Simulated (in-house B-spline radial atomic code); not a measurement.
# O: highest level by several methods

In exact Kohn-Sham theory the highest occupied level equals minus the energy to remove an electron. How near do common methods come for O?

Program: in-house B-spline radial atomic code version 1. Level of theory: non-relativistic, several functionals, spin-polarised; spherical all-electron atom at the radial basis limit. These are calculated values, not measurements, unless marked.

### Step 1. What is computed

| Property | Result |
| --- | --- |
| element | oxygen (Z = 8) |
| charge | 0 |
| electrons | 8 |
| configuration | [He] 2s2 2p4 |
| nucleus | point |

The outer shells:

[He] 2s2 2p4
```
[He] core
2s [↑↓]
2p [↑↓][↑ ][↑ ]
```

Where spins are not typed, each open shell is filled with up spins first.

### Step 2. revTPSS, a meta-GGA

Input settings:

```ini
Z = 8
electrons = 8.0
configuration = [He] 2s2 2p4
hamiltonian = nr
method = revtpss,revtpss
spin_polarised = True
```

### Step 3. r2SCAN, a meta-GGA

Input settings:

```ini
Z = 8
electrons = 8.0
configuration = [He] 2s2 2p4
hamiltonian = nr
method = r2scan
spin_polarised = True
```

### Step 4. BP86, a GGA

Input settings:

```ini
Z = 8
electrons = 8.0
configuration = [He] 2s2 2p4
hamiltonian = nr
method = b88,p86
spin_polarised = True
```

### Step 5. Hartree-Fock

Input settings:

```ini
Z = 8
electrons = 8.0
configuration = [He] 2s2 2p4
hamiltonian = nr
method = hf
spin_polarised = True
```

### Step 6. exchange-only LDA

Input settings:

```ini
Z = 8
electrons = 8.0
configuration = [He] 2s2 2p4
hamiltonian = nr
method = lda,
spin_polarised = True
```

### Step 7. AM05, a GGA

Input settings:

```ini
Z = 8
electrons = 8.0
configuration = [He] 2s2 2p4
hamiltonian = nr
method = am05
spin_polarised = True
```

The tabulated ionisation energy is 13.6181 ± 7e-06 eV (measured; NIST Atomic Spectra Database). What does each method give, and which comes nearest?

As calculated:

| method | rung | total energy (hartree) | −ε highest (eV) | −ε less tabulated (eV) |
| --- | --- | --- | --- | --- |
| exchange-only LDA | LDA | -73.9919 | 5.705 (2p down) | -7.913 |
| BP86 | GGA | -75.0766 | 7.327 (2p down) | -6.291 |
| AM05 | GGA | -74.6048 | 7.068 (2p down) | -6.550 |
| revTPSS | meta-GGA | -75.0540 | 6.947 (2p down) | -6.671 |
| r2SCAN | meta-GGA | -75.0333 | 6.792 (2p down) | -6.826 |
| Hartree-Fock | Hartree-Fock | -74.8136 | 13.860 (2p down) | +0.242 |

**Reading.** The tabulated ionisation energy is 13.6181 ± 7e-06 eV (measured; NIST Atomic Spectra Database). Hartree-Fock comes nearest (+0.242 eV) and exchange-only LDA is farthest (-7.913 eV, 58 %). Mean absolute error by rung (exchange-only levels left out): GGA 6.42 eV, meta-GGA 6.75 eV, Hartree-Fock 0.24 eV. Open shells are averaged (over orientations, and over spins where the run is restricted), while tables refer to the lowest levels. Every semilocal functional puts the level too high: its potential dies off too fast far from the nucleus, because each electron partly repels itself. A difference of total energies usually does far better than −ε.

Members of this set that are not shown: 4 used exact exchange with fractional occupations of an open shell, which is unsound here.

**Sources of the measured values.**

NIST Atomic Spectra Database reports: ionisation energy of O 13.6181 eV.

Timing: 6 timed runs behind this took 0.05 to 0.27 s of wall time each (median 0.08 s), on one thread (processor not recorded).
